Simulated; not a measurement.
# AlFH6O2Si2: one molecule under many settings

How do the results and run time of AlFH6O2Si2 respond when the settings are drawn wide?

Computed with an electronic-structure code, Gaussian basis. Level: the settings change from run to run.

## 1. The molecule

The structure was relaxed beforehand with PBE0-D4 in a triple-zeta def2 set.

SMILES `[F][Al]([O][SiH3])[O][SiH3]`, 12 atoms, charge 0, spin multiplicity 1.

Atoms are counted from 1 here; the program's logs count them from 0.

Bond lengths: F1–Al2 1.638 Å, Al2–O3 1.662 Å, Al2–O5 1.662 Å, O3–Si4 1.626 Å, Si4–H7 1.486 Å, Si4–H8 1.486 Å, Si4–H9 1.486 Å, O5–Si6 1.626 Å, Si6–H10 1.486 Å, Si6–H11 1.486 Å, Si6–H12 1.486 Å. Angles: F1–Al2–O3 119.1°, F1–Al2–O5 119.1°, O3–Al2–O5 121.8°, Al2–O3–Si4 178.8°, O3–Si4–H7 109.9°, O3–Si4–H8 109.9°, O3–Si4–H9 109.7°, H7–Si4–H8 109.0°, H7–Si4–H9 109.0°, H8–Si4–H9 109.2°, Al2–O5–Si6 178.6°, O5–Si6–H10 109.9°, O5–Si6–H11 109.8°, O5–Si6–H12 109.9°, H10–Si6–H11 109.0°, H10–Si6–H12 109.0°, H11–Si6–H12 109.2°.

## 2. RPBE/x2c-TZVPPall

This run has D3(BJ) dispersion.

Contents of in.yaml:

```yaml
crystal:
  periodic: [false, false, false]
  atoms:
    - {symbol: F, position_ang: [-2.785674, 0.161342, -0.098992]}
    - {symbol: Al, position_ang: [-1.151150, 0.064067, -0.041189]}
    - {symbol: O, position_ang: [-0.414585, -1.385357, -0.387803]}
    - {symbol: Si, position_ang: [0.274064, -2.818277, -0.728351]}
    - {symbol: O, position_ang: [-0.274186, 1.417504, 0.362169]}
    - {symbol: Si, position_ang: [0.548688, 2.761155, 0.763339]}
    - {symbol: H, position_ang: [1.741161, -2.648565, -0.895462]}
    - {symbol: H, position_ang: [-0.295484, -3.367824, -1.986116]}
    - {symbol: H, position_ang: [0.019767, -3.773721, 0.381177]}
    - {symbol: H, position_ang: [2.001668, 2.554713, 0.528157]}
    - {symbol: H, position_ang: [0.329713, 3.074165, 2.199535]}
    - {symbol: H, position_ang: [0.083016, 3.905600, -0.062362]}
basis:
  gaussian: {orbitals: x2c-TZVPPall}
hamiltonian: {xc: {name: RPBE}, dispersion: d3bj}
```

Started as:

```console
dft run in.yaml --threads 4 --pin off --events-out ev --progress --plain --max-ram 11315MiB
```

The program printed:

```text
Functional definition: RPBE
  name "RPBE"
  cite "Hammer, Hansen & Nørskov, Phys. Rev. B 59, 7413 (1999) doi:10.1103/PhysRevB.59.7413"
  cite "Perdew, Burke & Ernzerhof, Phys. Rev. Lett. 77, 3865 (1996) doi:10.1103/PhysRevLett.77.3865"
  parameter kappa = 0.804
  parameter beta = 0.06672455060314922
  exchange = rpbe_x(kappa = kappa, mu = beta*pi^2/3)
  correlation = pbe_c(beta = beta)
1683 factors; their error is unknown
mean field evaluation 1: about -29303.0328 eV, gradient 1.0e2 eV
mean field evaluation 2: about -29220.8939 eV, gradient 2.2e2 eV
mean field evaluation 4: about -29318.5064 eV, gradient 2.4e1 eV
mean field evaluation 8: about -29319.3039 eV, gradient 2.0e-1 eV
mean field evaluation 16: about -29319.2750 eV, gradient 1.1e-4 eV
mean field -29319.27499838 eV, -1077.4634828721 hartree, gradient 1.9e-5 eV, S^2 0.000000; 0 other end points of the search recorded, 0 dependent functions left out
reference -29319.27505756 eV, -1077.4634850468 hartree; 36, 36 occupied and 267, 267 virtual orbitals, 1683 factors
Total energy: -29320.68495147 eV, -1077.5152976923 hartree
Relativity: scalar
```

Wall time 3.9 s (4 threads of Intel Xeon Platinum 8259CL at 2.50GHz, shared host); peak memory 0.54 GiB.

## 3. r2SCAN0/def2-TZVP

Options: density fitting with cc-pVTZ-jkfit, D3(BJ) with three-body dispersion.

Edit in.yaml of step 2 so:

```diff
@@ -16,3 +16,4 @@
 basis:
-  gaussian: {orbitals: x2c-TZVPPall}
-hamiltonian: {xc: {name: RPBE}, dispersion: d3bj}
+  gaussian: {orbitals: def2-TZVP, fitting: {mean_field: cc-pVTZ-jkfit}}
+hamiltonian: {xc: {name: r2SCAN0}, dispersion: d3bjatm}
+output: {forces: true}
```

The command is unchanged.

The program printed (excerpt; [...] marks lines left out):

```text
Functional definition: r2SCAN0
  name "r2SCAN0"
  cite "Bursch, Neugebauer, Ehlert & Grimme, J. Chem. Phys. 156, 134105 (2022) doi:10.1063/5.0086040"
  cite "Furness, Kaplan, Ning, Perdew & Sun, J. Phys. Chem. Lett. 11, 8208 (2020) doi:10.1021/acs.jpclett.0c02405"
  cite "Furness, Kaplan, Ning, Perdew & Sun, J. Phys. Chem. Lett. 11, 9248 (2020) doi:10.1021/acs.jpclett.0c03077"
  parent r2scan
[...]
780 factors; integrals over basis functions are off by at most 8.4e-1 eV
[...]
mean field -29265.65152232 eV, -1075.4928564742 hartree, gradient 4.3e-5 eV, S^2 0.000000; 0 other end points of the search recorded, 0 dependent functions left out
[...]
reference -29265.65153740 eV, -1075.4928570284 hartree; 36, 36 occupied and 204, 204 virtual orbitals, 780 factors
Total energy: -29265.73512530 eV, -1075.4959288269 hartree
[...]
Atom 2 at    -0.414585    -1.385357    -0.387803 Å, force     0.019943    -0.068607    -0.014839 eV/Å
Atom 3 at     0.274064    -2.818277    -0.728351 Å, force    -0.066710     0.134694     0.030901 eV/Å
Atom 4 at    -0.274186     1.417504     0.362169 Å, force     0.025349     0.065026     0.020454 eV/Å
Atom 5 at     0.548688     2.761155     0.763339 Å, force    -0.078881    -0.125397    -0.038547 eV/Å
Atom 6 at     1.741161    -2.648565    -0.895462 Å, force    -0.133042    -0.016197     0.015324 eV/Å
Atom 7 at    -0.295484    -3.367824    -1.986116 Å, force     0.052353     0.050147     0.114404 eV/Å
Atom 8 at     0.019767    -3.773721     0.381177 Å, force     0.023877     0.086728    -0.100746 eV/Å
Atom 9 at     2.001668     2.554713     0.528157 Å, force    -0.131722     0.019341     0.021936 eV/Å
Atom 10 at     0.329713     3.074165     2.199535 Å, force     0.020655    -0.028495    -0.130418 eV/Å
Atom 11 at     0.083016     3.905600    -0.062362 Å, force     0.042832    -0.104228     0.075015 eV/Å
Dipole moment:     0.210244    -0.012333     0.007213 e Å
```

It took 6.5 s on 4 threads of Intel Xeon Platinum 8259CL at 2.50GHz, shared host; peak memory 0.54 GiB.

Largest force 0.276 eV/Å, dipole 1.01 D.

## 4. RPA/def2-mTZVP

Set apart from the defaults: correlated electrons set to outside_noble_gas, the search for lower states set to light.

Edit in.yaml of step 3 so:

```diff
@@ -16,4 +16,5 @@
 basis:
-  gaussian: {orbitals: def2-TZVP, fitting: {mean_field: cc-pVTZ-jkfit}}
-hamiltonian: {xc: {name: r2SCAN0}, dispersion: d3bjatm}
-output: {forces: true}
+  gaussian: {orbitals: def2-mTZVP}
+hamiltonian: {xc: {name: HF}}
+correlation: {method: rpa, electrons: outside_noble_gas}
+scf: {lower_state_search: light}
```

Same command.

The program printed:

```text
Functional definition: HF
  name "HF"
  cite "Fock, Z. Phys. 61, 126 (1930) doi:10.1007/BF01340294"
  parent pbe
  exchange = exact_x
  correlation = 0
1342 factors; integrals over basis functions are off by at most 8.2e-4 eV
mean field evaluation 1: about -29187.3925 eV, gradient 5.9e1 eV
mean field evaluation 2: about -29187.4564 eV, gradient 5.9e1 eV
mean field evaluation 4: about -29193.5334 eV, gradient 3.4e0 eV
mean field evaluation 8: about -29193.5903 eV, gradient 3.0e-1 eV
mean field -29193.59065489 eV, -1072.8446684406 hartree, gradient 8.1e-7 eV, S^2 0.000000; 0 other end points of the search recorded, 0 dependent functions left out
18 core orbitals not correlated: weight in the atoms' cores, before any rotation towards them, 1.000 or more for the frozen orbitals, at most 0.000 for the correlated occupied ones
reference -29193.59065489 eV, -1072.8446684406 hartree; 18, 18 occupied and 115, 115 virtual orbitals, 1342 factors
Total energy: -29218.08390350 eV, -1073.7447787251 hartree
```

Wall time 2.8 s (4 threads of Intel Xeon Platinum 8259CL at 2.50GHz, shared host); peak memory 0.54 GiB.

## 5. wB97/aug-pcseg-2

Set apart from the defaults: high accuracy.

Edit in.yaml of step 4 so:

```diff
@@ -16,5 +16,4 @@
 basis:
-  gaussian: {orbitals: def2-mTZVP}
-hamiltonian: {xc: {name: HF}}
-correlation: {method: rpa, electrons: outside_noble_gas}
-scf: {lower_state_search: light}
+  gaussian: {orbitals: aug-pcseg-2}
+hamiltonian: {xc: {name: wB97}}
+accuracy: high
```

The command is unchanged.

The program printed (excerpt; [...] marks lines left out):

```text
Functional definition: wB97
  name "wB97"
  cite "Chai & Head-Gordon, J. Chem. Phys. 128, 084106 (2008) doi:10.1063/1.2834918"
  cite "Becke, J. Chem. Phys. 107, 8554 (1997) doi:10.1063/1.475007"
[...]
  # The coefficients of nought are those of the uniform gas.
[...]
      + integral(e_c_pw_opposite_spin*poly(b97_u_opposite, 1, cos1, cos2, cos3, cos4))
6732 factors; integrals over basis functions are off by at most 3.8e-9 eV
1695 factors; integrals over basis functions are off by at most 2.5e-9 eV
[...]
mean field -29271.01989841 eV, -1075.6901406565 hartree, gradient 8.7e-8 eV, S^2 0.000000; 0 other end points of the search recorded, 0 dependent functions left out
reference -29271.01989460 eV, -1075.6901405168 hartree; 36, 36 occupied and 390, 390 virtual orbitals, 6732 factors
Total energy: -29271.01989460 eV, -1075.6901405168 hartree
```

Wall time 99 s (4 threads of Intel Xeon Platinum 8259CL at 2.50GHz, shared host); peak memory 8.5 GiB.

## 6. PBE/pcseg-2

Options: D3(BJ) dispersion.

Edit in.yaml of step 5 so:

```diff
@@ -16,4 +16,4 @@
 basis:
-  gaussian: {orbitals: aug-pcseg-2}
-hamiltonian: {xc: {name: wB97}}
-accuracy: high
+  gaussian: {orbitals: pcseg-2}
+hamiltonian: {xc: {name: PBE}, dispersion: d3bj}
+output: {forces: true}
```

The command is unchanged.

The program printed (excerpt; [...] marks lines left out):

```text
Functional definition: PBE
  name "PBE"
  cite "Perdew, Burke & Ernzerhof, Phys. Rev. Lett. 77, 3865 (1996) doi:10.1103/PhysRevLett.77.3865"
  parent pbe
[...]
1551 factors; their error is unknown
[...]
mean field -29253.27102982 eV, -1075.0378817667 hartree, gradient 7.8e-5 eV, S^2 0.000000; 0 other end points of the search recorded, 0 dependent functions left out
[...]
reference -29253.27111400 eV, -1075.0378848601 hartree; 36, 36 occupied and 240, 240 virtual orbitals, 1551 factors
Total energy: -29253.50029510 eV, -1075.0463071103 hartree
Atom 0 at    -2.785674     0.161342    -0.098992 Å, force    -0.473231     0.028009    -0.016078 eV/Å
Atom 1 at    -1.151150     0.064067    -0.041189 Å, force     0.057473    -0.002525    -0.001611 eV/Å
Atom 2 at    -0.414585    -1.385357    -0.387803 Å, force    -0.025414     0.070969     0.020088 eV/Å
Atom 3 at     0.274064    -2.818277    -0.728351 Å, force     0.129346    -0.268263    -0.065578 eV/Å
Atom 4 at    -0.274186     1.417504     0.362169 Å, force    -0.031663    -0.069734    -0.017639 eV/Å
Atom 5 at     0.548688     2.761155     0.763339 Å, force     0.155083     0.252499     0.073687 eV/Å
Atom 6 at     1.741161    -2.648565    -0.895462 Å, force     0.159097     0.004057    -0.020420 eV/Å
Atom 7 at    -0.295484    -3.367824    -1.986116 Å, force    -0.052732    -0.068533    -0.133008 eV/Å
Atom 8 at     0.019767    -3.773721     0.381177 Å, force    -0.020267    -0.109691     0.111873 eV/Å
Atom 9 at     2.001668     2.554713     0.528157 Å, force     0.158884    -0.008809    -0.020421 eV/Å
Atom 10 at     0.329713     3.074165     2.199535 Å, force    -0.015588     0.042675     0.151344 eV/Å
Atom 11 at     0.083016     3.905600    -0.062362 Å, force    -0.040989     0.129346    -0.082238 eV/Å
Dipole moment:     0.216558    -0.012781     0.007920 e Å
```

Run time: 3.7 s. Hardware: 4 threads of Intel Xeon Platinum 8259CL at 2.50GHz, shared host; peak memory 0.54 GiB.

Largest force 0.474 eV/Å, dipole 1.04 D.

(Continued in part 2 of 2.)
